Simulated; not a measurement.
# TaF3: response under several functionals, part 2 of 3

Aim: for TaF3, repeat the response with other functionals.

DFT PBE, scalar-relativistic, plane waves, PAW. Steps at another level of theory say so in their titles or inputs.

### Step 3. Phonons at Γ with r2SCAN

input.yaml

```yaml
crystal:
  lattice:
    - [4.09542979, 0.0, 0.0]
    - [0.0, 4.09542979, 0.0]
    - [0.0, 0.0, 4.09542979]
  atoms:
    - { symbol: Ta, position: [0.0, 0.0, 0.0] }
    - { symbol: F, position: [0.5, 0.0, 0.0] }
    - { symbol: F, position: [0.0, 0.5, 0.0] }
    - { symbol: F, position: [0.0, 0.0, 0.5] }
basis:
  ecutwfc: 500
kpoints:
  mp_grid: { grid: [10, 10, 10] }
hamiltonian:
  xc: r2scan
scf:
  occupations: { method: fermi_dirac, width: 0.15 }
output:
  eigenvalues: true
phonons:
  method: dfpt
  eigenvectors: true
```

The program printed (excerpt; [...] marks lines left out):

```text
Warning: RAYON_NUM_THREADS=1 ignored (pool sized by the plan → 1); use --threads N
band count auto-derived: 22 (N_el = 34.0; filled up to band 17; 21 by the electrons, moments and atoms)
[...]
Pseudopotentials: kind: paw
Pseudopotential: Ta, paw, valence charge 13, recommended cutoff 500 eV (meta_gga), Ta.paw
Pseudopotential: F, paw, valence charge 7, recommended cutoff 500 eV (meta_gga), F.paw
Functional definition: r2SCAN
[...]
  ASR residual: 2.781e-3 → 0.000e0 eV/Å²; symmetrization residual: 5.107e-6 eV/Å²
  ASR residual per site (eV/Å²): 1.29e-4 2.78e-3 2.78e-3 2.78e-3
  Γ frequencies (cm⁻¹): 0.00 0.00 0.00 225.12 225.12 225.12 255.55 255.55 255.55 540.80 540.80 540.80
  non-analytic LO–TO correction: not included (Born effective charges unavailable; polar crystals: no LO–TO splitting at Γ)
```

It took 11 min on 1 thread of an Arm CPU, shared host; peak memory 2.6 GiB.

The optical modes at Γ, the three translations left out (i: imaginary):

```
cm⁻¹   meV  modes
 225  27.9      3
 256  31.7      3
 541  67.1      3
```

### Step 4. Elastic constants with r2SCAN

Edit input.yaml of step 3 so:

```diff
@@ -19,5 +19,7 @@
 output:
+  forces: true
+  stress: true
   eigenvalues: true
-phonons:
-  method: dfpt
-  eigenvectors: true
+elastic:
+  mode: relaxed_ion
+  amplitude: 0.005
```

The program printed (excerpt; [...] marks lines left out):

```text
Warning: RAYON_NUM_THREADS=1 ignored (pool sized by the plan → 1); use --threads N
band count auto-derived: 23 (N_el = 34.0; filled up to band 17; 21 by the electrons, moments and atoms)
[...]
Pseudopotentials: kind: paw
Pseudopotential: Ta, paw, valence charge 13, recommended cutoff 500 eV (meta_gga), Ta.paw
Pseudopotential: F, paw, valence charge 7, recommended cutoff 500 eV (meta_gga), F.paw
Functional definition: r2SCAN
[...]
         δ    σ_23 (GPa)             F (eV)   n_scf  n_hpsi   n_pw
    -1.000e-2       0.0807      -12375.3085628      10   94541   1771   relax 0 steps, max|allowed force component| 4.73e-30 eV/Å
    -5.000e-3       0.0405      -12375.3084401       6   79979   1771   relax 0 steps, max|allowed force component| 4.83e-30 eV/Å
     5.000e-3      -0.0405      -12375.3084401       6   78027   1771   relax 0 steps, max|allowed force component| 2.47e-30 eV/Å
     1.000e-2      -0.0807      -12375.3085628       9   85099   1771   relax 0 steps, max|allowed force component| 2.37e-30 eV/Å
```

Run time: 4.5 min. Hardware: 1 thread of an Arm CPU, shared host; peak memory 0.72 GiB.

### Step 5. Relaxing with PBEsol

input.yaml

```yaml
crystal:
  lattice:
    - [4.1300256714, 0.0, 0.0]
    - [0.0, 4.1300256714, 0.0]
    - [0.0, 0.0, 4.1300256714]
  atoms:
    - { symbol: Ta, position: [0.0, 0.0, 0.0] }
    - { symbol: F, position: [0.5, 0.0, 0.0] }
    - { symbol: F, position: [0.0, 0.5, 0.0] }
    - { symbol: F, position: [0.0, 0.0, 0.5] }
basis:
  ecutwfc: 420
kpoints:
  mp_grid: { grid: [10, 10, 10] }
hamiltonian:
  xc: pbesol
scf:
  occupations: { method: fermi_dirac, width: 0.15 }
output:
  forces: true
  stress: true
  eigenvalues: true
relax:
  adjacent_minimum: "off"
  f_tol: 0.001
  max_steps: 60
  cell: { stress_tol: 0.01 }
```

The program printed:

```text
Warning: RAYON_NUM_THREADS=1 ignored (pool sized by the plan → 1); use --threads N
band count auto-derived: 22 (N_el = 34.0; filled up to band 17; 21 by the electrons, moments and atoms)
Engine: dft, aarch64-unknown-linux-gnu
Pseudopotentials: kind: paw
Pseudopotential: Ta, paw, valence charge 13, recommended cutoff 420 eV (normal), Ta.paw
Pseudopotential: F, paw, valence charge 7, recommended cutoff 420 eV (normal), F.paw
Functional definition: PBEsol
  exchange = pbesol_x
  correlation = pbesol_c
Crystal: 4 atoms, lattice volume = 70.446 Å³
Basis set: ecut = 420 eV, 1357 PW (Γ), exchange–correlation on 60×60×60 points (8 copies of the dense FFT grid, shifted against one another)
Bands: 22, of which v1, the nominal top of the filled ones, is band 17 counted from 1 (16 counted from 0)
Symmetry: 48 space group operations
Space group: Pm-3m (ITA 221), of the structure as read, at distance tolerance 4.1e-5 Å
k-points: 56 of 1000
Non-local potential: Ta, projectors of the file, l = 0: 3, l = 1: 2, l = 2: 2, l = 3: 1
Non-local potential: F, projectors of the file, l = 0: 2, l = 1: 2, l = 2: 1
PAW form: soft (Blöchl's): semilocal exchange-correlation on the pseudo side does not see the compensation charge
PAW frozen core: Ta, regenerated for the run's functional, and the local potential with it (the file was generated under x = pbe(κ = 0.804, μ = 0.2195149727645171), c = pbe(β = 0.06672455060314922))
PAW frozen core: F, regenerated for the run's functional, and the local potential with it (the file was generated under x = pbe(κ = 0.804, μ = 0.2195149727645171), c = pbe(β = 0.06672455060314922))
PAW one-centre angular grid: Ta, 590 points (default); XC on 64 Gauss nodes
PAW one-centre angular grid: F, 110 points (default); XC on 64 Gauss nodes
Initial density: superposition of atomic densities (neutral atoms: chi_scale 0, normalization atom), corrected by the library's trained network
Initial wavefunctions: pseudopotential atomic-orbital guess
Functional: x = pbesol(κ = 0.804, μ = 0.12345679012345678), c = pbesol(β = 0.046)
SCF iter   1: F=—  HF=-12209.036667 eV  |F-HF|=—  |Δ(HF+E_count)|=         —  Δρ=1.65e-2  dr2=1.34e-1  ethr=1.77e-3  ⟨swp⟩=5.1  Hψ=5687  notcnv=0
preconditioner: auto → LDOS  [metal: Δε(μ)=0.032 eV  Ē_g=9.948 eV  σ=0.150 eV  W_gap=0.05  n_scr=18 (ndim 8)  ℏωp=19.8 eV  f_vac=0.301  D(μ)=3.20/eV (n_scr^D=26)  β→1.0]
SCF iter   2: F=—  HF=-12209.010946 eV  |F-HF|=—  |Δ(HF+E_count)|=   2.57e-2  Δρ=9.35e-3  dr2=2.86e-2  ethr=3.94e-4  ⟨swp⟩=2.0  Hψ=2668  notcnv=0
SCF iter   3: F=—  HF=-12209.003716 eV  |F-HF|=—  |Δ(HF+E_count)|=   7.23e-3  Δρ=2.90e-3  dr2=6.35e-3  ethr=8.41e-5  ⟨swp⟩=2.0  Hψ=2175  notcnv=0
SCF iter   4: F=—  HF=-12209.002270 eV  |F-HF|=—  |Δ(HF+E_count)|=   1.45e-3  Δρ=6.77e-4  dr2=4.99e-4  ethr=1.87e-5  ⟨swp⟩=2.1  Hψ=1688  notcnv=0
SCF iter   5: F=—  HF=-12209.002120 eV  |F-HF|=—  |Δ(HF+E_count)|=   1.50e-4  Δρ=1.06e-4  dr2=7.27e-6  ethr=1.47e-6  ⟨swp⟩=2.2  Hψ=1921  notcnv=0
SCF iter   6: F=—  HF=-12209.001596 eV  |F-HF|=—  |Δ(HF+E_count)|=   5.23e-4  Δρ=2.60e-5  dr2=3.08e-7  ethr=2.14e-8  ⟨swp⟩=2.2  Hψ=2277  notcnv=0
SCF iter   7: F=-12209.001597 eV  HF=-12209.001597 eV  |F-HF|=9.22e-10  |Δ(HF+E_count)|=   9.46e-9  Δρ=1.40e-6  dr2=3.74e-10  ethr=2.94e-10  ⟨swp⟩=5.6  Hψ=5091  notcnv=0
SCF 1 converged in 7 iterations: F = -12209.001597 eV  dr2 = 3.74e-10
relax step   1: F+E_penalty+E_count = -12209.00159650 eV  Δ(F+E_penalty+E_count) = +0.000e0 eV  max|allowed force component| = 9.655e-30 eV/Å  Δτ_max = 0.0000 Å  P = -3.758 GPa  Ω = 70.446 Å³  (7 SCF iters, dr2 threshold 1.00e-7 eV, accepted)
Crystal: 4 atoms, lattice volume = 68.191 Å³
Initial density: handed on by an earlier stage of this run
Initial wavefunctions: those handed on with the density
iter 1 solved again at ethr=4.26e-5 eV; its pass at ethr=3.10e-3 eV (dr2=1.45e-2 eV) is discarded
SCF iter   1: F=—  HF=-12209.044009 eV  |F-HF|=—  |Δ(HF+E_count)|=         —  Δρ=3.22e-3  dr2=1.43e-2  ethr=4.26e-5  ⟨swp⟩=1.0  Hψ=6292  notcnv=0
preconditioner: auto → LDOS  [metal: Δε(μ)=0.034 eV  Ē_g=10.386 eV  σ=0.150 eV  W_gap=0.06  n_scr=18 (ndim 8)  ℏωp=20.1 eV  f_vac=0.295  D(μ)=3.10/eV (n_scr^D=26)  β→1.0]
SCF iter   2: F=—  HF=-12209.039183 eV  |F-HF|=—  |Δ(HF+E_count)|=   4.83e-3  Δρ=2.20e-3  dr2=3.65e-3  ethr=4.21e-5  ⟨swp⟩=2.3  Hψ=1937  notcnv=0
SCF iter   3: F=—  HF=-12209.038680 eV  |F-HF|=—  |Δ(HF+E_count)|=   5.03e-4  Δρ=1.12e-3  dr2=5.47e-4  ethr=1.07e-5  ⟨swp⟩=2.3  Hψ=1950  notcnv=0
SCF iter   4: F=—  HF=-12209.038493 eV  |F-HF|=—  |Δ(HF+E_count)|=   1.87e-4  Δρ=3.21e-4  dr2=3.91e-5  ethr=1.61e-6  ⟨swp⟩=2.0  Hψ=2129  notcnv=0
SCF iter   5: F=—  HF=-12209.037914 eV  |F-HF|=—  |Δ(HF+E_count)|=   5.79e-4  Δρ=2.38e-5  dr2=1.86e-7  ethr=1.18e-9  ⟨swp⟩=5.7  Hψ=6738  notcnv=0
SCF iter   6: F=-12209.037914 eV  HF=-12209.037914 eV  |F-HF|=3.44e-9  |Δ(HF+E_count)|=   4.16e-7  Δρ=3.32e-6  dr2=6.25e-9  ethr=5.47e-10  ⟨swp⟩=1.9  Hψ=4359  notcnv=0
SCF 2 converged in 6 iterations: F = -12209.037914 eV  dr2 = 6.25e-9
relax step   2: F+E_penalty+E_count = -12209.03791426 eV  Δ(F+E_penalty+E_count) = -3.632e-2 eV  max|allowed force component| = 4.421e-30 eV/Å  Δτ_max = 0.0000 Å  P = -0.176 GPa  Ω = 68.191 Å³  energy of the carried Pulay correction = +7.959e-3 eV  (6 SCF iters, dr2 threshold 4.00e-7 eV, accepted)
Crystal: 4 atoms, lattice volume = 68.084 Å³
iter 1 solved again at ethr=1.06e-7 eV; its pass at ethr=3.10e-3 eV (dr2=3.60e-5 eV) is discarded
SCF iter   1: F=—  HF=-12209.038952 eV  |F-HF|=—  |Δ(HF+E_count)|=         —  Δρ=1.56e-4  dr2=3.36e-5  ethr=1.06e-7  ⟨swp⟩=2.1  Hψ=5870  notcnv=0
preconditioner: auto → LDOS  [metal: Δε(μ)=0.035 eV  Ē_g=10.470 eV  σ=0.150 eV  W_gap=0.06  n_scr=18 (ndim 8)  ℏωp=20.1 eV  f_vac=0.296  D(μ)=3.12/eV (n_scr^D=26)  β→1.0]
SCF iter   2: F=—  HF=-12209.038356 eV  |F-HF|=—  |Δ(HF+E_count)|=   5.96e-4  Δρ=1.15e-4  dr2=9.86e-6  ethr=9.88e-8  ⟨swp⟩=2.4  Hψ=2080  notcnv=0
SCF iter   3: F=—  HF=-12209.038355 eV  |F-HF|=—  |Δ(HF+E_count)|=   1.16e-6  Δρ=7.24e-5  dr2=2.02e-6  ethr=2.90e-8  ⟨swp⟩=2.0  Hψ=1798  notcnv=0
SCF iter   4: F=-12209.038355 eV  HF=-12209.038355 eV  |F-HF|=1.81e-8  |Δ(HF+E_count)|=   6.08e-7  Δρ=1.35e-5  dr2=6.27e-8  ethr=2.28e-10  ⟨swp⟩=3.3  Hψ=5478  notcnv=0
SCF 3 converged in 4 iterations: F = -12209.038355 eV  dr2 = 6.27e-8
relax step   3: F+E_penalty+E_count = -12209.03835468 eV  Δ(F+E_penalty+E_count) = -4.404e-4 eV  max|allowed force component| = 2.712e-30 eV/Å  Δτ_max = 0.0000 Å  P = +0.009 GPa  Ω = 68.084 Å³  energy of the carried Pulay correction = +8.343e-3 eV  (4 SCF iters, dr2 threshold 7.75e-8 eV, accepted)
Initial wavefunctions: pseudopotential atomic-orbital guess (no wavefunctions were taken with the density)
iter 1 solved again at ethr=2.15e-8 eV; its pass at ethr=3.10e-3 eV (dr2=7.30e-6 eV) is discarded
SCF iter   1: F=—  HF=-12209.032314 eV  |F-HF|=—  |Δ(HF+E_count)|=         —  Δρ=3.16e-4  dr2=9.61e-6  ethr=2.15e-8  ⟨swp⟩=3.2  Hψ=9281  notcnv=0
preconditioner: auto → LDOS  [metal: Δε(μ)=0.035 eV  Ē_g=10.473 eV  σ=0.150 eV  W_gap=0.06  n_scr=18 (ndim 8)  ℏωp=20.1 eV  f_vac=0.296  D(μ)=3.12/eV (n_scr^D=26)  β→1.0]
SCF iter   2: F=—  HF=-12209.031735 eV  |F-HF|=—  |Δ(HF+E_count)|=   5.79e-4  Δρ=1.36e-4  dr2=5.59e-6  ethr=2.15e-8  ⟨swp⟩=2.0  Hψ=2156  notcnv=0
SCF iter   3: F=—  HF=-12209.031734 eV  |F-HF|=—  |Δ(HF+E_count)|=   1.20e-6  Δρ=2.18e-5  dr2=9.15e-8  ethr=1.64e-8  ⟨swp⟩=2.0  Hψ=1910  notcnv=0
SCF iter   4: F=—  HF=-12209.031733 eV  |F-HF|=—  |Δ(HF+E_count)|=   7.84e-7  Δρ=2.23e-6  dr2=1.99e-9  ethr=2.69e-10  ⟨swp⟩=2.0  Hψ=1983  notcnv=0
SCF iter   5: F=—  HF=-12209.031733 eV  |F-HF|=—  |Δ(HF+E_count)|=   1.65e-9  Δρ=7.11e-7  dr2=4.42e-10  ethr=5.86e-12  ⟨swp⟩=2.2  Hψ=1697  notcnv=0
SCF iter   6: F=—  HF=-12209.031733 eV  |F-HF|=—  |Δ(HF+E_count)|=  8.19e-11  Δρ=2.20e-7  dr2=2.82e-11  ethr=1.30e-12  ⟨swp⟩=2.4  Hψ=2065  notcnv=0
SCF iter   7: F=-12209.031733 eV  HF=-12209.031733 eV  |F-HF|=1.82e-12  |Δ(HF+E_count)|=    0.00e0  Δρ=3.05e-8  dr2=7.91e-13  ethr=1.00e-12  ⟨swp⟩=4.0  Hψ=5399  notcnv=0
SCF 4 converged in 7 iterations: F = -12209.031733 eV  dr2 = 7.91e-13
relax step   4: F+E_penalty+E_count = -12209.03173275 eV  Δ(F+E_penalty+E_count) = +6.622e-3 eV  max|allowed force component| = 1.357e-29 eV/Å  Δτ_max = 0.0000 Å  P = -0.214 GPa  Ω = 68.084 Å³  stress off target by 2.14e-1 GPa  SCF on the basis re-selected at this cell (its energy is not comparable with the rows above)  (7 SCF iters)
basis re-selected at this cell: Δ(F+E_penalty+E_count) = +6.622e-3 eV, ΔP = -0.223 GPa vs the last step (what re-selecting the basis moved, of the pressure what is left beyond the Pulay correction that the steps carried, after the strain that the cell walked since its last selection, with what the two solves' SCF thresholds leave and, on support functions, any second-order correction that the steps lacked; it is no measure of the basis error at this ecutwfc). This SCF's stress stands 2.14e-1 GPa from its target on what of the cell is left free (relax.cell.stress_tol is 1.00e-2 GPa) and its largest allowed force component is 1.36e-29 eV/Å (relax.f_tol is 1.00e-3 eV/Å): not within both, so this SCF does not close the relaxation
Crystal: 4 atoms, lattice volume = 67.961 Å³
iter 1 solved again at ethr=1.41e-7 eV; its pass at ethr=3.10e-3 eV (dr2=4.78e-5 eV) is discarded
SCF iter   1: F=—  HF=-12209.032858 eV  |F-HF|=—  |Δ(HF+E_count)|=         —  Δρ=1.80e-4  dr2=4.46e-5  ethr=1.41e-7  ⟨swp⟩=2.1  Hψ=5881  notcnv=0
preconditioner: auto → LDOS  [metal: Δε(μ)=0.035 eV  Ē_g=10.486 eV  σ=0.150 eV  W_gap=0.06  n_scr=18 (ndim 8)  ℏωp=20.1 eV  f_vac=0.296  D(μ)=3.11/eV (n_scr^D=26)  β→1.0]
SCF iter   2: F=—  HF=-12209.032254 eV  |F-HF|=—  |Δ(HF+E_count)|=   6.04e-4  Δρ=1.33e-4  dr2=1.31e-5  ethr=1.31e-7  ⟨swp⟩=2.5  Hψ=2115  notcnv=0
SCF iter   3: F=—  HF=-12209.032252 eV  |F-HF|=—  |Δ(HF+E_count)|=   1.62e-6  Δρ=8.31e-5  dr2=2.68e-6  ethr=3.85e-8  ⟨swp⟩=2.0  Hψ=1809  notcnv=0
SCF iter   4: F=-12209.032251 eV  HF=-12209.032251 eV  |F-HF|=1.76e-8  |Δ(HF+E_count)|=   8.28e-7  Δρ=1.56e-5  dr2=8.64e-8  ethr=3.37e-10  ⟨swp⟩=3.2  Hψ=5429  notcnv=0
SCF 5 converged in 4 iterations: F = -12209.032251 eV  dr2 = 8.64e-8
relax step   5: F+E_penalty+E_count = -12209.03225136 eV  Δ(F+E_penalty+E_count) = -5.186e-4 eV  max|allowed force component| = 2.104e-29 eV/Å  Δτ_max = 0.0000 Å  P = -0.001 GPa  Ω = 67.961 Å³  energy of the carried Pulay correction = +4.356e-4 eV  (4 SCF iters, dr2 threshold 1.14e-7 eV, accepted)
iter 1 solved again at ethr=2.34e-9 eV; its pass at ethr=3.10e-3 eV (dr2=7.97e-7 eV) is discarded
SCF iter   1: F=—  HF=-12209.032506 eV  |F-HF|=—  |Δ(HF+E_count)|=         —  Δρ=2.99e-5  dr2=1.12e-7  ethr=2.34e-9  ⟨swp⟩=4.1  Hψ=9772  notcnv=0
preconditioner: auto → LDOS  [metal: Δε(μ)=0.035 eV  Ē_g=10.490 eV  σ=0.150 eV  W_gap=0.06  n_scr=18 (ndim 8)  ℏωp=20.1 eV  f_vac=0.296  D(μ)=3.11/eV (n_scr^D=26)  β→1.0]
SCF iter   2: F=—  HF=-12209.031917 eV  |F-HF|=—  |Δ(HF+E_count)|=   5.89e-4  Δρ=1.55e-5  dr2=5.77e-8  ethr=3.30e-10  ⟨swp⟩=3.1  Hψ=2587  notcnv=0
SCF iter   3: F=—  HF=-12209.031917 eV  |F-HF|=—  |Δ(HF+E_count)|=   1.47e-8  Δρ=5.48e-6  dr2=1.39e-8  ethr=1.70e-10  ⟨swp⟩=1.0  Hψ=1232  notcnv=0
SCF iter   4: F=—  HF=-12209.031917 eV  |F-HF|=—  |Δ(HF+E_count)|=  9.82e-11  Δρ=2.22e-6  dr2=1.12e-9  ethr=4.10e-11  ⟨swp⟩=2.4  Hψ=1957  notcnv=0
SCF iter   5: F=—  HF=-12209.031917 eV  |F-HF|=—  |Δ(HF+E_count)|=  3.53e-10  Δρ=1.13e-6  dr2=2.55e-10  ethr=3.29e-12  ⟨swp⟩=2.3  Hψ=2029  notcnv=0
SCF iter   6: F=—  HF=-12209.031917 eV  |F-HF|=—  |Δ(HF+E_count)|=  4.37e-11  Δρ=2.92e-7  dr2=1.88e-11  ethr=1.00e-12  ⟨swp⟩=2.0  Hψ=1748  notcnv=0
SCF iter   7: F=—  HF=-12209.031917 eV  |F-HF|=—  |Δ(HF+E_count)|=  1.27e-11  Δρ=8.78e-8  dr2=1.69e-12  ethr=1.00e-12  ⟨swp⟩=1.0  Hψ=1232  notcnv=0
SCF iter   8: F=-12209.031917 eV  HF=-12209.031917 eV  |F-HF|=3.64e-12  |Δ(HF+E_count)|=  1.82e-12  Δρ=5.46e-9  dr2=6.79e-15  ethr=1.00e-12  ⟨swp⟩=4.9  Hψ=4524  notcnv=0
SCF 6 converged in 8 iterations: F = -12209.031917 eV  dr2 = 6.79e-15
relax step   6: F+E_penalty+E_count = -12209.03191710 eV  Δ(F+E_penalty+E_count) = +3.343e-4 eV  max|allowed force component| = 1.897e-29 eV/Å  Δτ_max = 0.0000 Å  P = -0.009 GPa  Ω = 67.961 Å³  stress off target by 8.65e-3 GPa  SCF on the basis re-selected at this cell (its energy is not comparable with the rows above)  (8 SCF iters)
basis re-selected at this cell: Δ(F+E_penalty+E_count) = +3.343e-4 eV, ΔP = -0.008 GPa vs the last step (what re-selecting the basis moved, of the pressure what is left beyond the Pulay correction that the steps carried, after the strain that the cell walked since its last selection, with what the two solves' SCF thresholds leave and, on support functions, any second-order correction that the steps lacked; it is no measure of the basis error at this ecutwfc). This SCF's stress stands 8.65e-3 GPa from its target on what of the cell is left free (relax.cell.stress_tol is 1.00e-2 GPa) and its largest allowed force component is 1.90e-29 eV/Å (relax.f_tol is 1.00e-3 eV/Å): within both
SCF converged after 8 iterations
Free energy (F): -12209.031917 eV
Harris-Foulkes:  -12209.031917 eV  (|F-HF|=3.64e-12)
Internal energy: -12208.802574 eV  (E = F + TS)
E sigma→0 (E₀):  -12208.917245 eV
Entropy (-TS):   -0.229343 eV (-57.336 meV/atom)
Fermi energy:    8.008022 eV
--- Per-component energies (eV) ---
  E_band       = -418.206170
  E_kinetic    = 986.049516
  E_local      = -3481.343757  (includes V_loc(G=0)·N_el)
  E_nonlocal   = 238.936768
  E_hartree    = 1327.597874
  E_xc         = -449.846206
  E_vxc        = -503.997083  (∫ρ·V_xc dr)
  E_paw        = -8854.142375  (= ΣΔE_a)
  E_vpaw       = -313.053719  (= ΣTr[D̂ρ^β])
  E_aug_tail   = 0.006355  (compensation charges beyond the density's cutoff)
  E_ewald      = -1976.401725
  E_core_change = 0.340974  (= ΣΔE_core)
  E_smearing   = -0.229343  (= −TS)
  E_closure    = 0.000000  (closes the sum)
  Σ components = -12209.031917   (vs F -12209.031917, Δ=0.00e0)
--- Forces (eV/Å), atoms counted from 1 ---
  atom   1  Ta    -0.00000000    -0.00000000    -0.00000000
  atom   2  F      0.00000000    -0.00000000     0.00000000
  atom   3  F      0.00000000    -0.00000000    -0.00000000
  atom   4  F      0.00000000    -0.00000000     0.00000000
  max |Σ_I F_I| component: 3.38e-29 eV/Å
--- Stress (GPa, compression-positive) ---
       -0.008646       0.000000      -0.000000
        0.000000      -0.008646       0.000000
       -0.000000       0.000000      -0.008646
  P = ⅓ Tr σ = -0.0086 GPa (-0.086 kbar)
--- Band table (eV; the first three rows and the last of 56) ---
  k-point 0: bands = ["-62.1260", "-28.7948", "-28.7948", "-28.7948", "-19.7145", "-19.4297", "-19.4297", "-1.3389", "-1.3389", "-1.3389", "-0.2452", "-0.2452", "-0.2452", "-0.1949", "-0.1949", "-0.1949", "7.0481", "7.0481", "7.0481", "7.9172", "9.9489", "9.9489"]
  k-point 1: bands = ["-62.1260", "-28.8136", "-28.7945", "-28.7945", "-19.6895", "-19.4293", "-19.3854", "-1.5135", "-1.3310", "-1.3310", "-0.3538", "-0.2835", "-0.2835", "-0.2138", "-0.2138", "-0.2046", "7.0541", "7.1686", "7.1686", "8.0619", "9.9574", "10.1934"]
  k-point 2: bands = ["-62.1258", "-28.8619", "-28.7938", "-28.7938", "-19.6502", "-19.4282", "-19.2405", "-2.0231", "-1.3073", "-1.3073", "-0.5352", "-0.4262", "-0.4262", "-0.2300", "-0.2188", "-0.2188", "7.0701", "7.4838", "7.4838", "8.4340", "9.9793", "10.7704"]
  k-point 55: bands = ["-62.1241", "-28.9771", "-28.9771", "-28.9771", "-18.7653", "-18.7653", "-18.7653", "-3.5261", "-3.2685", "-3.2685", "-1.9291", "-1.9291", "-1.9291", "0.3447", "0.3447", "0.3447", "9.4274", "9.4274", "9.4274", "12.5511", "14.1107", "14.1107"]
--- Relaxed structure (4 steps of the walk, 4 accepted, 2 SCFs on fresh bases) ---
  F+E_penalty+E_count = -12209.03191710 eV   max|allowed force component| = 1.897e-29 eV/Å   (the final SCF, on the basis selected at the relaxed cell)
  cell:  # Å, volume = 67.9606 Å³
    - [4.080866358134449, 2.5759313006179276e-33, -5.135813185032629e-34]
    - [2.5759313006179276e-33, 4.080866358134449, 1.2839532962581572e-34]
    - [-5.135813185032629e-34, 1.2839532962581572e-34, 4.080866358134449]
  atoms:
    - { symbol: Ta, position: [-3.0359633102306873e-37, -4.4179080727225396e-48, 9.107889930878788e-38] }
    - { symbol: F, position: [0.49999999999999994, -1.8974770697115335e-38, -3.035963310174702e-38] }
    - { symbol: F, position: [-6.071926620794152e-38, 0.49999999999999994, -3.035963310528576e-38] }
    - { symbol: F, position: [-5.464733958482848e-37, 1.0246376172720296e-37, 0.49999999999999994] }
```

Run time: 31 s. Hardware: 1 thread of an Arm CPU, shared host; peak memory 0.37 GiB.

Step by step:

| step | E - E(step 1) (eV/cell) | largest force component (eV/Å) | pressure (GPa) | volume (Å³) |
| --- | --- | --- | --- | --- |
| 1 | 0.0000 | 0.0000 | -3.76 | 70.45 |
| 2 | -0.0363 | 0.0000 | -0.18 | 68.19 |
| 3 | -0.0368 | 0.0000 | 0.01 | 68.08 |
| 4 | -0.0301 | 0.0000 | -0.21 | 68.08 |
| 5 | -0.0307 | 0.0000 | 0.00 | 67.96 |
| 6 | -0.0303 | 0.0000 | -0.01 | 67.96 |

Step 1 is the start. Steps 4, 6 each repeat the geometry before them on a plane-wave basis chosen anew, so the energy can jump there without any move.

|  | before | after | change |
| --- | --- | --- | --- |
| a (Å) | 4.130 | 4.081 | -1.2 % |
| b (Å) | 4.130 | 4.081 | -1.2 % |
| c (Å) | 4.130 | 4.081 | -1.2 % |
| volume (Å³/atom) | 17.61 | 16.99 | -3.5 % |
| shortest distance (Å) | 2.065 | 2.040 | -1.2 % |
| space group (0.01 Å) | Pm-3m | Pm-3m | same |

The run keeps the 48 symmetry operations of the start, so it could not have lowered the symmetry.

### Step 6. Phonons at Γ with PBEsol

input.yaml

```yaml
crystal:
  lattice:
    - [4.0808663581, 0.0, 0.0]
    - [0.0, 4.0808663581, 0.0]
    - [0.0, 0.0, 4.0808663581]
  atoms:
    - { symbol: Ta, position: [0.0, 0.0, 0.0] }
    - { symbol: F, position: [0.5, 0.0, 0.0] }
    - { symbol: F, position: [0.0, 0.5, 0.0] }
    - { symbol: F, position: [0.0, 0.0, 0.5] }
basis:
  ecutwfc: 420
kpoints:
  mp_grid: { grid: [10, 10, 10] }
hamiltonian:
  xc: pbesol
scf:
  occupations: { method: fermi_dirac, width: 0.15 }
output:
  eigenvalues: true
phonons:
  method: dfpt
  eigenvectors: true
```

The program printed (excerpt; [...] marks lines left out):

```text
Warning: RAYON_NUM_THREADS=1 ignored (pool sized by the plan → 1); use --threads N
band count auto-derived: 22 (N_el = 34.0; filled up to band 17; 21 by the electrons, moments and atoms)
zone centre: on kpoints.mp_grid the ground state, and the responses unless they are solved on pairs of k-points, stand on 216 of the mesh's 1000 k-points, reduced under 8 symmetry operations, with k and −k counted as one. Each operation leaves every solved displacement unchanged or reverses it
[...]
  k mesh reduced under 8 symmetry operations, with k and −k counted as one. Each operation leaves every solved displacement unchanged or reverses it
  ASR residual: 4.842e-4 → 0.000e0 eV/Å²; symmetrization residual: 8.511e-7 eV/Å²
  ASR residual per site (eV/Å²): 4.84e-4 1.91e-4 1.91e-4 1.91e-4
  Γ frequencies (cm⁻¹): 0.00 0.00 0.00 223.83 223.83 223.83 256.32 256.32 256.32 540.73 540.73 540.73
  non-analytic LO–TO correction: not included (Born effective charges unavailable; polar crystals: no LO–TO splitting at Γ)
```

Run time: 2.1 min. Hardware: 1 thread of an Arm CPU, shared host; peak memory 1.1 GiB.

The optical modes at Γ, the three translations left out (i: imaginary):

```
cm⁻¹   meV  modes
 224  27.8      3
 256  31.8      3
 541  67.0      3
```

(Continued in part 3 of 3.)
